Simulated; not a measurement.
# Rb2RhF6: a trial structure relaxed, part 2 of 3

Aim: relax Rb2RhF6 from this start, structure listed in a database for this formula (P-3m1, No. 164), and see where it ends.

DFT PBE, scalar-relativistic, plane waves, PAW.

## (4) Relaxation repeated from the new cell

input.yaml

```yaml
crystal:
  lattice:
    - [6.0441185296, 0.0, 0.0]
    - [-3.0220592648, 5.2343601901, 0.0]
    - [0.0, 0.0, 4.9821392919]
  atoms:
    - { symbol: Rb, position: [0.3333333333, 0.6666666667, 0.7123239237] }
    - { symbol: Rb, position: [0.6666666667, 0.3333333333, 0.2876760763] }
    - { symbol: Rh, position: [0.0, 0.0, 0.0], spin: 0.6 }
    - { symbol: F, position: [0.8457556159, 0.1542443841, 0.7835303536] }
    - { symbol: F, position: [0.8457556159, 0.6915112319, 0.7835303536] }
    - { symbol: F, position: [0.3084887681, 0.1542443841, 0.7835303536] }
    - { symbol: F, position: [0.1542443841, 0.8457556159, 0.2164696464] }
    - { symbol: F, position: [0.1542443841, 0.3084887681, 0.2164696464] }
    - { symbol: F, position: [0.6915112319, 0.8457556159, 0.2164696464] }
basis:
  ecutwfc: 420
kpoints:
  mp_grid: { grid: [6, 6, 8] }
hamiltonian:
  xc: pbe
scf:
  occupations: { method: gaussian, width: 0.1 }
output:
  forces: true
  stress: true
  eigenvalues: true
  populations: true
  write_density: true
  write_potential: true
  elf: true
  volumetric_format: npy
magnetization:
  spin_polarized: true
relax:
  adjacent_minimum: "off"
  f_tol: 0.01
  max_steps: 80
  cell: { stress_tol: 0.05 }
```

Launch:

```console
> dft run input.yaml --threads 1 --pin off --max-ram 2560MiB --backend cpu --events-out ev --progress --plain --runs-dir out
```

Output:

```text
Warning: RAYON_NUM_THREADS=1 ignored (pool sized by the plan → 1); use --threads N
Engine: dft, x86_64-unknown-linux-gnu
Pseudopotentials: kind: paw
Pseudopotential: Rb, paw, valence charge 9, recommended cutoff 420 eV (normal), Rb.paw
Pseudopotential: Rh, paw, valence charge 17, recommended cutoff 420 eV (normal), Rh.paw
Pseudopotential: F, paw, valence charge 7, recommended cutoff 420 eV (normal), F.paw
Functional definition: PBE
  parameter kappa = 0.804
  parameter beta = 0.06672455060314922
  exchange = pbe_x(kappa = kappa, mu = beta*pi^2/3)
  correlation = pbe_c(beta = beta)
Crystal: 9 atoms, lattice volume = 157.620 Å³
Basis set: ecut = 420 eV, 3035 PW (Γ), exchange–correlation on 90×90×72 points (8 copies of the dense FFT grid, shifted against one another)
Bands: 48, of which v1, the nominal top of the filled ones, is band 39 counted from 1 (38 counted from 0)
Symmetry: 12 space group operations
Space group: P-3m1 (ITA 164), of the structure as read, at distance tolerance 5.4e-5 Å
Magnetic group: BNS 164.85 (UNI 1315), of the structure as read, at distance tolerance 5.4e-5 Å
k-points: 44 of 288
Non-local potential: Rb, projectors of the file, l = 0: 3, l = 1: 2, l = 2: 2
Non-local potential: Rh, projectors of the file, l = 0: 3, l = 1: 2, l = 2: 2, l = 3: 1
Non-local potential: F, projectors of the file, l = 0: 2, l = 1: 2, l = 2: 1
PAW form: soft (Blöchl's): semilocal exchange-correlation on the pseudo side does not see the compensation charge
PAW one-centre angular grid: Rb, 110 points (default); XC on 64 Gauss nodes
PAW one-centre angular grid: Rh, 590 points (default); XC on 64 Gauss nodes
PAW one-centre angular grid: F, 110 points (default); XC on 64 Gauss nodes
Initial density: superposition of atomic densities (chi_scale 0.1, normalization cell, long waves kept (reshape's long-wave potential 0.03 eV rms))
Starting moments: Σ|m| = 0.6 μB on 1 of 9 sites
Initial wavefunctions: pseudopotential atomic-orbital guess
Functional: x = pbe(κ = 0.804, μ = 0.2195149727645171), c = pbe(β = 0.06672455060314922)
SCF iter   1: F=—  HF=-17797.249548 eV  |F-HF|=—  |Δ(HF+E_count)|=         —  Δρ=6.36e-2 (↑6.23e-2 ↓6.36e-2)  dr2=1.92e1  dr2_m=9.04e-2  M=0.968 μB ∫|m|=0.979 μB  β_m=0.30  ethr=3.10e-3  ⟨swp⟩=7.5  Hψ=17662  notcnv=0  defer=47
Mixer restart at iter 1: flushing history
preconditioner: auto → Kerker (q_TF=auto, 2.421 Å⁻¹)  [metal: Δε(μ)=0.004 eV  Ē_g=13.152 eV  σ=0.100 eV  W_gap=0.02  n_scr=32 (ndim 8)  ℏωp=23.8 eV  f_vac=0.019  D(μ)=8.32/eV (n_scr^D=70)]
spin=Collinear: Kerker preconditioning applied to the charge; magnetization (m = ρ↑ − ρ↓) channel mixes plain (no charge-response kernel on spin).
SCF iter   2: F=—  HF=-17793.508086 eV  |F-HF|=—  |Δ(HF+E_count)|=    3.74e0  Δρ=3.37e-2 (↑3.37e-2 ↓3.06e-2)  dr2=6.57e0  dr2_m=6.61e-2  M=0.996 μB ∫|m|=1.004 μB  β_m=0.42  ethr=3.10e-3  ⟨swp⟩=3.0  Hψ=9119  notcnv=0  defer=155
SCF iter   3: F=—  HF=-17792.331150 eV  |F-HF|=—  |Δ(HF+E_count)|=    1.18e0  Δρ=1.69e-2 (↑1.69e-2 ↓1.54e-2)  dr2=2.95e0  dr2_m=2.29e-2  M=1.000 μB ∫|m|=1.017 μB  β_m=0.71  ethr=3.10e-3  ⟨swp⟩=3.0  Hψ=8182  notcnv=0  defer=186
SCF iter   4: F=—  HF=-17791.214578 eV  |F-HF|=—  |Δ(HF+E_count)|=    1.12e0  Δρ=5.98e-3 (↑5.98e-3 ↓5.47e-3)  dr2=4.02e-1  dr2_m=1.15e-3  M=1.000 μB ∫|m|=1.037 μB  β_m=0.85  ethr=3.10e-3  ⟨swp⟩=4.6  Hψ=8865  notcnv=0  defer=185
SCF iter   5: F=—  HF=-17791.175544 eV  |F-HF|=—  |Δ(HF+E_count)|=   3.90e-2  Δρ=3.40e-3 (↑2.40e-3 ↓3.40e-3)  dr2=7.85e-2  dr2_m=1.85e-3  M=1.000 μB ∫|m|=1.038 μB  β_m=0.93  ethr=5.22e-4  ⟨swp⟩=4.3  Hψ=9339  notcnv=0  defer=193
SCF iter   6: F=—  HF=-17791.166605 eV  |F-HF|=—  |Δ(HF+E_count)|=         —  Δρ=1.59e-3 (↑8.68e-4 ↓1.59e-3)  dr2=9.30e-3  dr2_m=8.14e-4  M=1.000 μB ∫|m|=1.034 μB  β_m=0.93  ethr=1.02e-4  ⟨swp⟩=2.0  Hψ=6481  notcnv=0  defer=193
Mixer restart at iter 6: flushing history
SCF iter   7: F=—  HF=-17791.169132 eV  |F-HF|=—  |Δ(HF+E_count)|=   2.53e-3  Δρ=1.16e-3 (↑4.43e-4 ↓1.16e-3)  dr2=4.54e-3  dr2_m=4.50e-4  M=1.000 μB ∫|m|=1.033 μB  β_m=0.61  ethr=1.21e-5  ⟨swp⟩=1.5  Hψ=4396  notcnv=0  defer=193
SCF iter   8: F=—  HF=-17791.170389 eV  |F-HF|=—  |Δ(HF+E_count)|=   1.26e-3  Δρ=7.45e-4 (↑2.16e-4 ↓7.45e-4)  dr2=1.32e-3  dr2_m=2.01e-4  M=1.000 μB ∫|m|=1.033 μB  β_m=0.97  ethr=5.89e-6  ⟨swp⟩=1.8  Hψ=5885  notcnv=0  defer=194
SCF iter   9: F=—  HF=-17791.170739 eV  |F-HF|=—  |Δ(HF+E_count)|=   3.49e-4  Δρ=2.22e-4 (↑1.09e-4 ↓2.22e-4)  dr2=5.45e-5  dr2_m=1.54e-5  M=1.000 μB ∫|m|=1.033 μB  β_m=0.99  ethr=1.71e-6  ⟨swp⟩=2.0  Hψ=7613  notcnv=0  defer=195
SCF iter  10: F=—  HF=-17791.170649 eV  |F-HF|=—  |Δ(HF+E_count)|=   8.92e-5  Δρ=1.48e-4 (↑7.53e-5 ↓1.48e-4)  dr2=3.74e-5  dr2_m=5.61e-6  M=1.000 μB ∫|m|=1.033 μB  β_m=1.00  ethr=7.08e-8  ⟨swp⟩=2.0  Hψ=7573  notcnv=0  defer=195
SCF iter  11: F=—  HF=-17791.170652 eV  |F-HF|=—  |Δ(HF+E_count)|=   2.34e-6  Δρ=5.31e-5 (↑3.98e-5 ↓5.31e-5)  dr2=1.11e-5  dr2_m=3.09e-7  M=1.000 μB ∫|m|=1.033 μB  β_m=1.00  ethr=4.86e-8  ⟨swp⟩=2.0  Hψ=7612  notcnv=0  defer=195
SCF iter  12: F=—  HF=-17791.170653 eV  |F-HF|=—  |Δ(HF+E_count)|=   1.42e-6  Δρ=1.72e-5 (↑1.38e-5 ↓1.72e-5)  dr2=1.14e-6  dr2_m=3.26e-8  M=1.000 μB ∫|m|=1.033 μB  β_m=1.00  ethr=1.44e-8  ⟨swp⟩=2.0  Hψ=7581  notcnv=0  defer=195
SCF iter  13: F=—  HF=-17791.170653 eV  |F-HF|=—  |Δ(HF+E_count)|=   1.53e-7  Δρ=3.68e-6 (↑2.29e-6 ↓3.68e-6)  dr2=6.37e-8  dr2_m=2.32e-9  M=1.000 μB ∫|m|=1.033 μB  β_m=1.00  ethr=1.48e-9  ⟨swp⟩=2.2  Hψ=6538  notcnv=0  defer=195
SCF iter  14: F=-17791.170653 eV  HF=-17791.170653 eV  |F-HF|=1.02e-8  |Δ(HF+E_count)|=   2.28e-9  Δρ=1.64e-6 (↑1.19e-6 ↓1.64e-6)  dr2=1.79e-8  dr2_m=2.06e-10  M=1.000 μB ∫|m|=1.033 μB  ethr=8.27e-11  ⟨swp⟩=15.9  Hψ=31815  notcnv=0
SCF 1 converged in 14 iterations: F = -17791.170653 eV  dr2 = 1.79e-8
relax step   1: F+E_penalty+E_count = -17791.17065301 eV  Δ(F+E_penalty+E_count) = +0.000e0 eV  max|allowed force component| = 1.820e-4 eV/Å  Δτ_max = 0.0000 Å  P = +0.014 GPa  Ω = 157.620 Å³  (14 SCF iters, dr2 threshold 1.00e-7 eV, accepted)
Initial density: handed on by an earlier stage of this run
Starting moments: Σ|m| = 0.6 μB on 1 of 9 sites; this step starts from the density that it was given
Initial wavefunctions: pseudopotential atomic-orbital guess (no wavefunctions were taken with the density)
iter 1 solved again at ethr=1.78e-7 eV; its pass at ethr=3.10e-3 eV (dr2=1.37e-4 eV) is discarded
SCF iter   1: F=—  HF=-17791.170500 eV  |F-HF|=—  |Δ(HF+E_count)|=         —  Δρ=1.05e-6 (↑9.15e-7 ↓1.05e-6)  dr2=7.68e-9  dr2_m=4.73e-11  M=1.000 μB ∫|m|=1.033 μB  β_m=0.65  ethr=1.78e-7  ⟨swp⟩=3.1  Hψ=28676  notcnv=0
eigensolver tolerance schedule: the retry pair's looser diagonalisation over-reported the residual by 17825.49 of it (diagonalisation noise at an unbounded share of the residual, at the tolerance the schedule requests for it); recorded, not acted on — ethr = c·dr2/N_el stays at c = 1.0e-1
preconditioner: auto → Kerker (q_TF=auto, 2.337 Å⁻¹)  [metal: Δε(μ)=0.003 eV  Ē_g=15.557 eV  σ=0.100 eV  W_gap=0.02  n_scr=26 (ndim 8)  ℏωp=24.6 eV  f_vac=0.143  D(μ)=11.84/eV (n_scr^D=136)]
spin=Collinear: Kerker preconditioning applied to the charge; magnetization (m = ρ↑ − ρ↓) channel mixes plain (no charge-response kernel on spin).
SCF iter   2: F=—  HF=-17791.170653 eV  |F-HF|=—  |Δ(HF+E_count)|=   1.53e-4  Δρ=6.26e-7 (↑5.12e-7 ↓6.26e-7)  dr2=2.89e-9  dr2_m=3.52e-11  M=1.000 μB ∫|m|=1.033 μB  β_m=0.65  ethr=9.98e-12  ⟨swp⟩=3.5  Hψ=11249  notcnv=0
SCF iter   3: F=—  HF=-17791.170653 eV  |F-HF|=—  |Δ(HF+E_count)|=   1.20e-9  Δρ=3.46e-7 (↑2.47e-7 ↓3.46e-7)  dr2=7.11e-10  dr2_m=2.42e-11  M=1.000 μB ∫|m|=1.033 μB  β_m=0.70  ethr=3.76e-12  ⟨swp⟩=2.0  Hψ=7565  notcnv=0
SCF iter   4: F=—  HF=-17791.170653 eV  |F-HF|=—  |Δ(HF+E_count)|=  1.24e-10  Δρ=4.57e-7 (↑1.26e-7 ↓4.57e-7)  dr2=2.36e-10  dr2_m=7.16e-11  M=1.000 μB ∫|m|=1.033 μB  β_m=0.85  ethr=1.00e-12  ⟨swp⟩=2.4  Hψ=6639  notcnv=0
SCF iter   5: F=—  HF=-17791.170653 eV  |F-HF|=—  |Δ(HF+E_count)|=  3.27e-11  Δρ=1.59e-7 (↑7.20e-8 ↓1.59e-7)  dr2=4.32e-11  dr2_m=7.28e-12  M=1.000 μB ∫|m|=1.033 μB  β_m=0.93  ethr=1.00e-12  ⟨swp⟩=8.1  Hψ=21209  notcnv=0
SCF iter   6: F=—  HF=-17791.170653 eV  |F-HF|=—  |Δ(HF+E_count)|=  4.00e-11  Δρ=8.72e-8 (↑6.37e-8 ↓8.72e-8)  dr2=1.24e-11  dr2_m=1.60e-12  M=1.000 μB ∫|m|=1.033 μB  β_m=0.88  ethr=1.00e-12  ⟨swp⟩=4.6  Hψ=19257  notcnv=0
SCF iter   7: F=-17791.170653 eV  HF=-17791.170653 eV  |F-HF|=3.64e-12  |Δ(HF+E_count)|=  3.64e-12  Δρ=4.58e-8 (↑3.11e-8 ↓4.58e-8)  dr2=3.09e-12  dr2_m=3.18e-13  M=1.000 μB ∫|m|=1.033 μB  ethr=1.00e-12  ⟨swp⟩=4.0  Hψ=16861  notcnv=0
SCF 2 converged in 7 iterations: F = -17791.170653 eV  dr2 = 3.09e-12
relax step   2: F+E_penalty+E_count = -17791.17065302 eV  Δ(F+E_penalty+E_count) = -1.134e-8 eV  max|allowed force component| = 1.638e-4 eV/Å  Δτ_max = 0.0000 Å  P = +0.014 GPa  Ω = 157.620 Å³  stress off target by 3.49e-2 GPa  SCF on the basis re-selected at this cell (its energy is not comparable with the rows above)  (7 SCF iters)
basis re-selected at this cell: Δ(F+E_penalty+E_count) = -1.134e-8 eV, ΔP = -0.000 GPa vs the last step (what re-selecting the basis moved, of the pressure what is left beyond the Pulay correction that the steps carried, after the strain that the cell walked since its last selection, with what the two solves' SCF thresholds leave and, on support functions, any second-order correction that the steps lacked; it is no measure of the basis error at this ecutwfc). This SCF's stress stands 3.49e-2 GPa from its target on what of the cell is left free (relax.cell.stress_tol is 5.00e-2 GPa) and its largest allowed force component is 1.64e-4 eV/Å (relax.f_tol is 1.00e-2 eV/Å): within both
SCF converged after 7 iterations
Magnetization: 1.0000 μB (39.0000 up, 38.0000 down)
Absolute magnetization: 1.0334 μB (∫|ρ↑−ρ↓|, with the PAW one-centre terms)
Spin contamination: 0.0010 ħ² per cell (⟨S²⟩ above its minimum at these occupations)
Per-site moments (μB) at R_I (Å): [(0.00042432166081673387, 1.2563052293627435), (0.00042432166081676743, 1.2563052293627432), (0.5431220510127959, 0.8009845962563096), (0.04736654963197169, 0.8009845962563102), (0.047366549631971525, 0.8009845962563098), (0.04736654963197167, 0.8009845962563099), (0.04736654963197168, 0.8009845962563097), (0.04736654963197163, 0.8009845962563098), (0.04736654963197164, 0.8009845962563096)]
Free energy (F): -17791.170653 eV
Harris-Foulkes:  -17791.170653 eV  (|F-HF|=3.64e-12)
Internal energy: -17791.111466 eV  (E = F + TS)
E sigma→0 (E₀):  -17791.141060 eV
Entropy (-TS):   -0.059187 eV (-6.576 meV/atom)
Fermi energy:    3.656787 eV
--- Per-component energies (eV) ---
  E_band       = -762.543829
  E_kinetic    = 2187.033457
  E_local      = -8638.737859  (includes V_loc(G=0)·N_el)
  E_nonlocal   = 1139.542447
  E_hartree    = 3224.046971
  E_xc         = -959.300826
  E_vxc        = -1162.347880  (∫ρ·V_xc dr)
  E_paw        = -10022.546436  (= ΣΔE_a)
  E_vpaw       = -736.140783  (= ΣTr[D̂ρ^β])
  E_aug_tail   = 0.012811  (compensation charges beyond the density's cutoff)
  E_ewald      = -4721.162032
  E_smearing   = -0.059187  (= −TS)
  E_closure    = -0.000000  (closes the sum)
  Σ components = -17791.170653   (vs F -17791.170653, Δ=0.00e0)
--- Forces (eV/Å), atoms counted from 1 ---
  atom   1  Rb     0.00000000    -0.00000000     0.00010600
  atom   2  Rb    -0.00000000     0.00000000    -0.00010600
  atom   3  Rh     0.00000000     0.00000000     0.00000000
  atom   4  F     -0.00005100     0.00002945    -0.00016383
  atom   5  F     -0.00000000    -0.00005889    -0.00016383
  atom   6  F      0.00005100     0.00002945    -0.00016383
  atom   7  F      0.00005100    -0.00002945     0.00016383
  atom   8  F      0.00000000     0.00005889     0.00016383
  atom   9  F     -0.00005100    -0.00002945     0.00016383
  max |Σ_I F_I| component: 2.45e-18 eV/Å
--- Stress (GPa, compression-positive) ---
        0.003139       0.000000      -0.000000
        0.000000       0.003139       0.000000
        0.000000       0.000000       0.034923
  P = ⅓ Tr σ = 0.0137 GPa (0.137 kbar)
--- Band table (eV; the first three rows and the last of 88) ---
  k-point 0 ↑: bands = ["-76.0952", "-43.9807", "-43.9288", "-43.9288", "-20.8603", "-20.7864", "-18.6322", "-18.3174", "-18.3174", "-18.1893", "-18.1893", "-18.1310", "-5.1511", "-5.1511", "-5.0621", "-4.8682", "-4.8682", "-4.8277", "-2.2554", "-2.2554", "-1.5729", "-1.3962", "-1.1755", "-1.1755", "-0.4675", "-0.3371", "-0.3371", "0.6649", "0.6649", "0.7035", "0.9076", "0.9076", "1.0458", "1.2583", "1.2583", "1.2844", "2.9626", "3.1850", "3.1850", "6.1067", "6.1067", "8.8144", "11.8538", "12.4318", "12.4318", "12.6596", "12.6596", "12.9446"]
  k-point 1 ↑: bands = ["-76.0953", "-43.9807", "-43.9288", "-43.9288", "-20.8565", "-20.7878", "-18.6299", "-18.3214", "-18.3214", "-18.1849", "-18.1849", "-18.1375", "-5.1441", "-5.1441", "-5.0530", "-4.8827", "-4.8827", "-4.8428", "-2.2609", "-2.2609", "-1.5652", "-1.3643", "-1.1882", "-1.1882", "-0.4512", "-0.3259", "-0.3259", "0.7001", "0.7001", "0.7137", "0.8998", "0.8998", "0.9506", "1.2679", "1.2679", "1.2727", "2.9846", "3.1758", "3.1758", "6.1009", "6.1009", "8.9903", "11.9035", "12.1097", "12.1097", "12.6237", "12.6237", "13.3067"]
  k-point 2 ↑: bands = ["-76.0952", "-43.9807", "-43.9288", "-43.9288", "-20.8462", "-20.7921", "-18.6241", "-18.3302", "-18.3302", "-18.1753", "-18.1753", "-18.1532", "-5.1234", "-5.1234", "-5.0299", "-4.9215", "-4.9215", "-4.8800", "-2.2737", "-2.2737", "-1.5488", "-1.2704", "-1.2174", "-1.2174", "-0.4209", "-0.3007", "-0.3007", "0.7241", "0.7403", "0.7938", "0.7938", "0.8830", "0.8830", "1.2432", "1.2825", "1.2825", "3.0310", "3.1534", "3.1534", "6.0857", "6.0857", "9.4790", "11.8093", "11.8093", "11.9467", "12.3882", "12.3882", "13.7116"]
  k-point 43 ↓: bands = ["-75.5658", "-43.4145", "-43.4145", "-43.3716", "-20.8072", "-20.8072", "-18.5080", "-18.2769", "-18.2769", "-18.0985", "-18.0985", "-18.0665", "-5.0697", "-5.0697", "-4.9951", "-4.8450", "-4.8443", "-4.8443", "-2.2046", "-2.2046", "-1.2972", "-1.1451", "-1.1451", "-0.7090", "-0.3532", "-0.3532", "-0.1373", "0.6487", "0.6527", "0.6527", "0.6903", "1.0627", "1.0627", "1.1528", "1.3213", "1.3213", "3.5768", "3.5768", "3.7434", "6.1892", "6.1892", "11.9261", "11.9261", "12.1905", "12.2322", "12.8014", "12.8014", "12.8559"]
--- Relaxed structure (1 steps of the walk, 1 accepted, 1 SCFs on fresh bases) ---
  F+E_penalty+E_count = -17791.17065302 eV   max|allowed force component| = 1.638e-4 eV/Å   (the final SCF, on the basis selected at the relaxed cell)
  cell:  # Å, volume = 157.6204 Å³
    - [6.044118529589696, 0.0, 0.0]
    - [-3.022059264794848, 5.234360190108924, 0.0]
    - [0.0, 0.0, 4.9821392919]
  atoms:
    - { symbol: Rb, position: [0.3333333333333333, 0.6666666666666667, 0.7123239236999999] }
    - { symbol: Rb, position: [0.6666666666666667, 0.3333333333333333, 0.28767607629999997] }
    - { symbol: Rh, position: [0.0, 0.0, 0.0] }
    - { symbol: F, position: [0.8457556159333333, 0.15424438406666666, 0.7835303535999999] }
    - { symbol: F, position: [0.8457556159333333, 0.6915112318666667, 0.7835303535999999] }
    - { symbol: F, position: [0.3084887681333333, 0.15424438406666666, 0.7835303535999999] }
    - { symbol: F, position: [0.15424438406666668, 0.8457556159333334, 0.2164696464] }
    - { symbol: F, position: [0.15424438406666666, 0.3084887681333333, 0.2164696464] }
    - { symbol: F, position: [0.6915112318666667, 0.8457556159333334, 0.2164696464] }
--- Löwdin populations: 9 sites ---
  site symbol       q [e]    m [muB]
     0     Rb      8.1491     0.0003
     1     Rb      8.1491     0.0003
     2     Rh     15.3426     0.6535
     3      F      7.5149     0.0559
     4      F      7.5149     0.0559
     5      F      7.5149     0.0559
     6      F      7.5149     0.0559
     7      F      7.5149     0.0559
     8      F      7.5149     0.0559
  spilling = 0.003507 (of n_electrons = 77.000000)
```

It took 70 s on 1 thread of Intel Xeon 6975P-C (Granite Rapids), shared host; peak memory 0.81 GiB.

The steps of the relaxation:

| step | energy from step 1 (eV/cell) | largest force component (eV/Å) | pressure (GPa) | volume (Å³) |
| --- | --- | --- | --- | --- |
| 1 | 0.0000 | 0.0002 | 0.01 | 157.62 |
| 2 | 0.0000 | 0.0002 | 0.01 | 157.62 |

Step 1 is the start. Step 2 repeats the geometry before it on a plane-wave basis chosen anew for that cell, so its energy need not be comparable with the rows above.

|  | before | after | change |
| --- | --- | --- | --- |
| a (Å) | 6.044 | 6.044 | 0.0 % |
| b (Å) | 6.044 | 6.044 | 0.0 % |
| c (Å) | 4.982 | 4.982 | 0.0 % |
| volume (Å³/atom) | 17.51 | 17.51 | 0.0 % |
| shortest distance (Å) | 1.942 | 1.942 | 0.0 % |
| space group (0.01 Å) | P-3m1 | P-3m1 | same |

The run keeps the 12 symmetry operations of the start, so it could not have lowered the symmetry.

By site:

```tsv
atom	moment in the atom's sphere (μB)	Löwdin electrons
Rb1	0.00	8.15
Rb2	0.00	8.15
Rh3	0.54	15.34
F4	0.05	7.51
F5	0.05	7.51
F6	0.05	7.51
F7	0.05	7.51
F8	0.05	7.51
F9	0.05	7.51
```

The Löwdin counts miss 0.27 of the 77 electrons, which the atomic orbitals do not span, so they are no charges.

Density in a lattice plane of the grid's cell (edges 6.04 and 4.98 Å, at 0.333 of the third edge), which holds Rb and F.

Values in e/Å³, 10 rows by 12 columns:
```
 0.11  0.06  0.05  0.06  0.12  0.14  0.07  0.02  0.02  0.02  0.07  0.14
 0.22  0.07  0.04  0.08  0.24  0.31  0.12  0.03  0.01  0.03  0.13  0.32
 0.15  0.06  0.04  0.06  0.16  0.20  0.08  0.02  0.01  0.02  0.09  0.20
 0.04  0.03  0.02  0.03  0.05  0.05  0.04  0.04  0.05  0.04  0.04  0.05
 0.02  0.03  0.04  0.03  0.02  0.02  0.08  0.30  0.49  0.30  0.08  0.02
 0.04  0.17  0.31  0.17  0.05  0.04  0.33  1.43  2.03  1.42  0.32  0.05
 0.15  1.58  4.91  1.46  0.16  0.07  0.61  2.06  1.23  2.03  0.59  0.08
 0.22  3.62 11.90  3.27  0.23  0.07  0.42  1.74  2.13  1.72  0.41  0.07
 0.11  0.85  2.30  0.80  0.12  0.03  0.12  0.48  0.80  0.48  0.12  0.04
 0.05  0.11  0.17  0.11  0.05  0.04  0.04  0.06  0.08  0.06  0.04  0.04
```
Columns run along the first of these edges and rows up along the second, over one cell in 12 and 10 even steps from the bottom left corner. Atoms in the plane (fractional): Rb at (0.67, 0.29), F at (0.15, 0.22).

ELF in the same plane.

Ten even steps from '0' (0.00) to '9' (0.88):
```
000000001222000000001222
310000013555200000013555
520000025676410000014676
520000025665310000013566
310000013554200000002455
100000001221000000000122
000000000000002344200000
000000000000257898752000
012343210002699999996200
146887641004899868998400
379999973005998303899500
589878985104998414899400
589868985103899888998301
378999873001589999985100
035777531000136888631000
001222100000000222000000
```
Columns run along the first of these edges and rows up along the second, over one cell in 24 and 16 even steps from the bottom left corner. Atoms in the plane (fractional): Rb at (0.67, 0.29), F at (0.15, 0.22).

Both are smooth fields of the valence electrons: close to the nuclei they are not physical.

Spin density (up less down) in a lattice plane of the grid's cell (edges 6.04 and 4.98 Å, at 0.333 of the third edge), which holds Rb and F.

Values in e/Å³, 10 rows by 12 columns:
```
0.00 0.00 0.00 0.00 0.00 0.00 0.00 0.00 0.00 0.00 0.00 0.00
0.00 0.00 0.00 0.00 0.00 0.00 0.00 0.00 0.00 0.00 0.00 0.00
0.00 0.00 0.00 0.00 0.00 0.00 0.00 0.00 0.00 0.00 0.00 0.00
0.00 0.00 0.00 0.00 0.00 0.00 0.00 0.00 0.00 0.00 0.00 0.00
0.00 0.00 0.00 0.00 0.00 0.00 0.00 0.00 0.00 0.00 0.00 0.00
0.00 0.00 0.00 0.00 0.00 0.00 0.00 0.00 0.00 0.00 0.00 0.00
0.00 0.01 0.03 0.01 0.00 0.00 0.00 0.00 0.00 0.00 0.00 0.00
0.00 0.04 0.13 0.03 0.00 0.00 0.00 0.00 0.00 0.00 0.00 0.00
0.00 0.01 0.03 0.01 0.00 0.00 0.00 0.00 0.00 0.00 0.00 0.00
0.00 0.00 0.00 0.00 0.00 0.00 0.00 0.00 0.00 0.00 0.00 0.00
```
Columns run along the first of these edges and rows up along the second, over one cell in 12 and 10 even steps from the bottom left corner. Atoms in the plane (fractional): Rb at (0.67, 0.29), F at (0.15, 0.22).

The highest ELF values outside the cores: 0.84 beside F, off the lines to its neighbours, 0.6 Å from F.

(Part 2 of 3 ends here.)
